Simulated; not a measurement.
# Se: energies, forces and stress near the listed structure, part 2 of 2

A set of self-consistent runs on Se under random distortions, further strains and shifts, swapped elements, distortions that keep the symmetry, to map its energy surface near the listed cell.

DFT PBEsol, scalar-relativistic, plane waves, PAW. The steps go on from the part before.

### 8 A change within the space group

What differs from the listed cell: strain xx, yy, zz, yz, xz, xy = +1.7, +1.7, +1.7, +0.0, +0.0, +0.0 %.

File input.yaml:

```yaml
crystal:
  lattice:
    - [-1.7321346896, 1.7321346896, 1.7321346896]
    - [1.7321346896, -1.7321346896, 1.7321346896]
    - [1.7321346896, 1.7321346896, -1.7321346896]
  atoms:
    - { symbol: Se, position: [0.0, 0.0, 0.0] }
basis:
  ecutwfc: 420
kpoints:
  mp_grid: { grid: [18, 18, 18] }
hamiltonian:
  xc: pbesol
scf:
  occupations: { method: gaussian, width: 0.1 }
output:
  forces: true
  stress: true
  eigenvalues: true
  write_density: true
  write_potential: true
  elf: true
  volumetric_format: npy
```

Launch:

```bash
$ dft run input.yaml --threads 1 --pin off --max-ram 1331MiB --backend cpu --events-out ev --progress --plain --runs-dir out
```

The program printed (excerpt; [...] marks lines left out):

```text
Warning: RAYON_NUM_THREADS=1 ignored (pool sized by the plan → 1); use --threads N
[...]
Pseudopotentials: kind: paw
Pseudopotential: Se, paw, valence charge 16, recommended cutoff 420 eV (normal), Se.paw
Functional definition: PBEsol
[...]
Crystal: 1 atoms, lattice volume = 20.788 Å³
Basis set: ecut = 420 eV, 381 PW (Γ), exchange–correlation on 48×48×48 points (8 copies of the dense FFT grid, shifted against one another)
Bands: 12, of which v1, the nominal top of the filled ones, is band 8 counted from 1 (7 counted from 0)
Symmetry: 48 space group operations
Space group: Im-3m (ITA 229), of the structure as read, at distance tolerance 2.7e-5 Å
k-points: 195 of 5832
[...]
SCF iter   1: F=—  HF=-5423.722833 eV  |F-HF|=—  |Δ(HF+E_count)|=         —  Δρ=1.66e-3  dr2=3.37e-4  ethr=1.77e-3  ⟨swp⟩=5.1  Hψ=13870  notcnv=0
[...]
SCF iter   6: F=-5423.722689 eV  HF=-5423.722689 eV  |F-HF|=6.40e-10  |Δ(HF+E_count)|=   3.25e-8  Δρ=3.59e-6  dr2=2.15e-9  ethr=5.88e-10  ⟨swp⟩=5.3  Hψ=13009  notcnv=0
[...]
SCF converged after 6 iterations
Free energy (F): -5423.722689 eV
[...]
E sigma→0 (E₀):  -5423.721078 eV
Entropy (-TS):   -0.003221 eV (-3.221 meV/atom)
Fermi energy:    10.689963 eV
[...]
--- Forces (eV/Å), atoms counted from 1 ---
  atom   1  Se     0.00000000    -0.00000000    -0.00000000
[...]
--- Stress (GPa, compression-positive) ---
       -5.560390      -0.000000       0.000000
        0.000000      -5.560390       0.000000
        0.000000       0.000000      -5.560390
  P = ⅓ Tr σ = -5.5604 GPa (-55.604 kbar)
--- Band table (eV; the first three rows and the last of 195) ---
  k-point 0: bands = ["-37.7721", "-37.7721", "-37.7721", "-37.7652", "-37.7652", "-5.2915", "13.5072", "13.5072", "13.5072", "21.3572", "23.0846", "23.0846"]
[...]
```

It took 8.7 s on 1 thread of an x86-64 CPU, shared host; peak memory 0.34 GiB.

Axes a, b and c in the maps are those of this run's conventional cell (a, b, c = 3.464, 3.464, 3.464 Å).

Density in a lattice plane of the grid's cell (edges 3.46 and 3.46 Å, at 0.000 of the third edge), which holds Se.

Values in e/Å³, 12 rows by 12 columns:
```
22.29 11.63  2.28  0.68  0.27  0.13  0.09  0.13  0.27  0.68  2.28 11.61
 3.56  2.28  0.91  0.45  0.21  0.12  0.09  0.12  0.22  0.46  0.90  2.28
 0.83  0.68  0.45  0.28  0.16  0.10  0.09  0.10  0.16  0.28  0.46  0.68
 0.30  0.27  0.21  0.16  0.11  0.09  0.09  0.09  0.11  0.16  0.22  0.27
 0.14  0.13  0.12  0.10  0.09  0.09  0.09  0.09  0.09  0.10  0.12  0.13
 0.09  0.09  0.09  0.09  0.09  0.09  0.09  0.09  0.09  0.09  0.09  0.09
 0.14  0.13  0.12  0.10  0.09  0.09  0.09  0.09  0.09  0.10  0.12  0.13
 0.30  0.27  0.22  0.16  0.11  0.09  0.09  0.09  0.11  0.16  0.21  0.27
 0.83  0.68  0.46  0.28  0.16  0.10  0.09  0.10  0.16  0.28  0.45  0.68
 3.56  2.28  0.90  0.46  0.22  0.12  0.09  0.12  0.21  0.45  0.91  2.28
22.29 11.61  2.28  0.68  0.27  0.13  0.09  0.13  0.27  0.68  2.28 11.63
45.38 22.29  3.56  0.83  0.30  0.14  0.09  0.14  0.30  0.83  3.56 22.29
```
Columns run along the first of these edges and rows up along the second, over one cell in 12 and 12 even steps from the bottom left corner. Atoms in the plane (fractional): Se at (0.00, 0.00).

ELF in the same plane.

Values, 12 rows by 12 columns:
```
0.33 0.50 0.74 0.75 0.56 0.21 0.07 0.21 0.56 0.75 0.74 0.50
0.69 0.74 0.78 0.70 0.46 0.17 0.08 0.17 0.46 0.70 0.79 0.74
0.76 0.75 0.70 0.53 0.28 0.12 0.08 0.12 0.28 0.53 0.70 0.75
0.60 0.56 0.46 0.28 0.14 0.09 0.08 0.09 0.14 0.28 0.46 0.56
0.23 0.21 0.17 0.12 0.09 0.08 0.07 0.08 0.09 0.12 0.17 0.21
0.07 0.07 0.08 0.08 0.08 0.07 0.07 0.07 0.08 0.08 0.08 0.07
0.23 0.21 0.17 0.12 0.09 0.08 0.07 0.08 0.09 0.12 0.17 0.21
0.60 0.56 0.46 0.28 0.14 0.09 0.08 0.09 0.14 0.28 0.46 0.56
0.76 0.75 0.70 0.53 0.28 0.12 0.08 0.12 0.28 0.53 0.70 0.75
0.69 0.74 0.79 0.70 0.46 0.17 0.08 0.17 0.46 0.70 0.78 0.74
0.33 0.50 0.74 0.75 0.56 0.21 0.07 0.21 0.56 0.75 0.74 0.50
0.14 0.33 0.69 0.76 0.60 0.23 0.07 0.23 0.60 0.76 0.69 0.33
```
Columns run along the first of these edges and rows up along the second, over one cell in 12 and 12 even steps from the bottom left corner. Atoms in the plane (fractional): Se at (0.00, 0.00).

Both are smooth fields of the valence electrons: close to the nuclei they are not physical.

The highest ELF values outside the cores: 0.79 in the shell around Se, 0.8 Å from Se.

### 9 One element swapped, cell strained: Se → O, first probe

The change: O takes all sites of Se, and lengths are scaled by 0.730 as a first guess of the size; strain xx, yy, zz, yz, xz, xy = +1.0, +1.0, +1.0, +0.0, +0.0, +0.0 %.

File input.yaml:

```yaml
crystal:
  lattice:
    - [-1.2554676919, 1.2554676919, 1.2554676919]
    - [1.2554676919, -1.2554676919, 1.2554676919]
    - [1.2554676919, 1.2554676919, -1.2554676919]
  atoms:
    - { symbol: O, position: [0.0, 0.0, 0.0] }
basis:
  ecutwfc: 420
kpoints:
  mp_grid: { grid: [10, 10, 10] }
hamiltonian:
  xc: pbesol
scf:
  occupations: { method: gaussian, width: 0.1 }
output:
  forces: true
  stress: true
  eigenvalues: true
```

Launch:

```bash
$ dft run input.yaml --threads 1 --pin off --max-ram 1331MiB --backend cpu --events-out ev --progress --plain --runs-dir out
```

The program printed (excerpt; [...] marks lines left out):

```text
Warning: RAYON_NUM_THREADS=1 ignored (pool sized by the plan → 1); use --threads N
[...]
[... 3 set-up lines as earlier in the session ...]
[...]
Crystal: 1 atoms, lattice volume = 7.915 Å³
Basis set: ecut = 420 eV, 141 PW (Γ), exchange–correlation on 30×30×30 points (8 copies of the dense FFT grid, shifted against one another)
Bands: 7, of which v1, the nominal top of the filled ones, is band 3 counted from 1 (2 counted from 0)
[... 2 set-up lines as earlier in the session ...]
k-points: 47 of 1000
[...]
SCF iter   1: F=—  HF=-555.855185 eV  |F-HF|=—  |Δ(HF+E_count)|=         —  Δρ=1.29e-2  dr2=7.35e-3  ethr=1.77e-3  ⟨swp⟩=5.0  Hψ=2292  notcnv=0
[...]
SCF iter   6: F=-555.851752 eV  HF=-555.851752 eV  |F-HF|=1.23e-9  |Δ(HF+E_count)|=   3.05e-8  Δρ=5.91e-6  dr2=1.68e-9  ethr=1.35e-9  ⟨swp⟩=2.2  Hψ=1077  notcnv=0
[...]
SCF converged after 6 iterations
Free energy (F): -555.851752 eV
[...]
E sigma→0 (E₀):  -555.846795 eV
Entropy (-TS):   -0.009914 eV (-9.914 meV/atom)
Fermi energy:    4.861925 eV
[...]
--- Forces (eV/Å), atoms counted from 1 ---
  atom   1  O      0.00000000    -0.00000000     0.00000000
[...]
--- Stress (GPa, compression-positive) ---
      -10.602392       0.000000       0.000000
       -0.000000     -10.602392       0.000000
        0.000000      -0.000000     -10.602392
  P = ⅓ Tr σ = -10.6024 GPa (-106.024 kbar)
--- Band table (eV; the first three rows and the last of 47) ---
  k-point 0: bands = ["-16.2498", "6.8039", "6.8039", "6.8039", "23.1464", "40.7692", "40.7692"]
[...]
```

Wall time 1.1 s (1 thread of an x86-64 CPU, shared host); peak memory 0.26 GiB.

### 10 One element swapped, cell strained: Se → O

input.yaml, as its differences from that of step 9:

```diff
@@ -10,3 +10,3 @@
 kpoints:
-  mp_grid: { grid: [10, 10, 10] }
+  mp_grid: { grid: [24, 24, 24] }
 hamiltonian:
@@ -19 +19,2 @@
   eigenvalues: true
+  populations: true
```

Launch:

```bash
$ dft run input.yaml --threads 1 --pin off --max-ram 1331MiB --backend cpu --events-out ev --progress --plain --runs-dir out
```

The program printed (excerpt; [...] marks lines left out):

```text
Warning: RAYON_NUM_THREADS=1 ignored (pool sized by the plan → 1); use --threads N
[...]
[... 3 set-up lines as earlier in the session ...]
[...]
Crystal: 1 atoms, lattice volume = 7.915 Å³
Basis set: ecut = 420 eV, 141 PW (Γ), exchange–correlation on 30×30×30 points (8 copies of the dense FFT grid, shifted against one another)
Bands: 7, of which v1, the nominal top of the filled ones, is band 3 counted from 1 (2 counted from 0)
[... 2 set-up lines as earlier in the session ...]
k-points: 413 of 13824
[...]
SCF iter   1: F=—  HF=-555.878898 eV  |F-HF|=—  |Δ(HF+E_count)|=         —  Δρ=1.36e-2  dr2=8.13e-3  ethr=1.77e-3  ⟨swp⟩=5.0  Hψ=20116  notcnv=0
[...]
SCF iter   6: F=-555.875101 eV  HF=-555.875101 eV  |F-HF|=1.55e-9  |Δ(HF+E_count)|=   4.04e-8  Δρ=6.63e-6  dr2=2.10e-9  ethr=1.67e-9  ⟨swp⟩=3.9  Hψ=11081  notcnv=0
[...]
SCF converged after 6 iterations
Free energy (F): -555.875101 eV
[...]
E sigma→0 (E₀):  -555.873008 eV
Entropy (-TS):   -0.004185 eV (-4.185 meV/atom)
Fermi energy:    4.991558 eV
[...]
--- Forces (eV/Å), atoms counted from 1 ---
  atom   1  O      0.00000000    -0.00000000     0.00000000
[...]
--- Stress (GPa, compression-positive) ---
      -12.284271       0.000000      -0.000000
       -0.000000     -12.284271      -0.000000
       -0.000000       0.000000     -12.284271
  P = ⅓ Tr σ = -12.2843 GPa (-122.843 kbar)
--- Band table (eV; the first three rows and the last of 413) ---
  k-point 0: bands = ["-16.2547", "6.7957", "6.7957", "6.7957", "23.1438", "40.7667", "40.7667"]
[...]
--- Löwdin populations: 1 site ---
  site symbol       q [e]
     0      O      5.9922
  spilling = 0.001292 (of n_electrons = 6.000000)
```

Run time: 6.6 s. Hardware: 1 thread of an x86-64 CPU, shared host; peak memory 0.3 GiB.

By site:

| atom | Löwdin electrons |
| --- | --- |
| O1 | 5.99 |

### 11 All points side by side

This closing draws on all 2 parts.

```
step                                        case  energy (meV/atom)  pressure (GPa)  largest force (eV/Å)  gap on the mesh (eV)
   2          a random distortion, cell strained               +0.0            -2.1                  0.00                  0.00
   3                  a change within a subgroup             +30.6*            -5.1                  0.00                  0.00
   6                 one element swapped: Se → O                n/a            -7.6                  0.00                  0.00
   7        a distortion that keeps the symmetry            +102.2*            -9.6                  0.00                  0.00
   8             a change within the space group             +13.6*            -5.6                  0.00                  0.00
  10  one element swapped, cell strained: Se → O                n/a           -12.3                  0.00                  0.00
```

Energies are counted from step 2, with the smearing taken to zero; a star marks another k mesh, which can shift energies by itself, so starred rows don't rank against the others. Other atoms or functionals have another zero of energy (n/a). A gap of 0.00 means none on the mesh at this level.

What this shows: With one atom in the cell, moving it shifts the whole crystal, so no force arises from that. The distorted cells of the listed formula and level show no gap on the mesh. 
